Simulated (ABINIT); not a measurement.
ZrB:

```
Zr B
1.0
     0.00000    2.32500    2.32500
     2.32500    0.00000    2.32500
     2.32500    2.32500    0.00000
Zr B
1 1
Direct
  0.00000 0.00000 0.00000
  0.50000 0.50000 0.50000
```

Base run:

* Program: ABINIT 10.8.3 (patched build)
* Functional: PBEsol
* Potentials or basis: PseudoDojo NC SR PBEsol v0.4.1 standard
* Cutoff: 925 eV
* k mesh: 8 × 8 × 8
* Occupations: fermi-dirac, width 0.05 eV
* Spin: no spin polarisation

Its results: band gap on the k mesh none (metal or under the smearing width); pressure 29.7 GPa.

Task: The run is repeated on the same cell with these changes: functional from PBEsol to WC; cutoff from 925 eV to 1344 eV. What comes out?

Result: Band gap on the k mesh none (metal or under the smearing width); pressure 30.7 GPa.

Caveats: the pressure on the cell as given is tens of GPa; the potentials were made for another functional, which shifts forces and pressure (some runs).

Not every run made on this cell is shown here.

Wall-clock times with 2 atoms in the input: PBEsol single point, 13 s on one thread of Arm Neoverse V2; WC single point, 17 s on one thread of Intel Xeon 6975P-C (Granite Rapids). Launch command: `abinit run.abi > log 2>&1`. This isn't a like-for-like benchmark. The hosts were shared with other jobs.
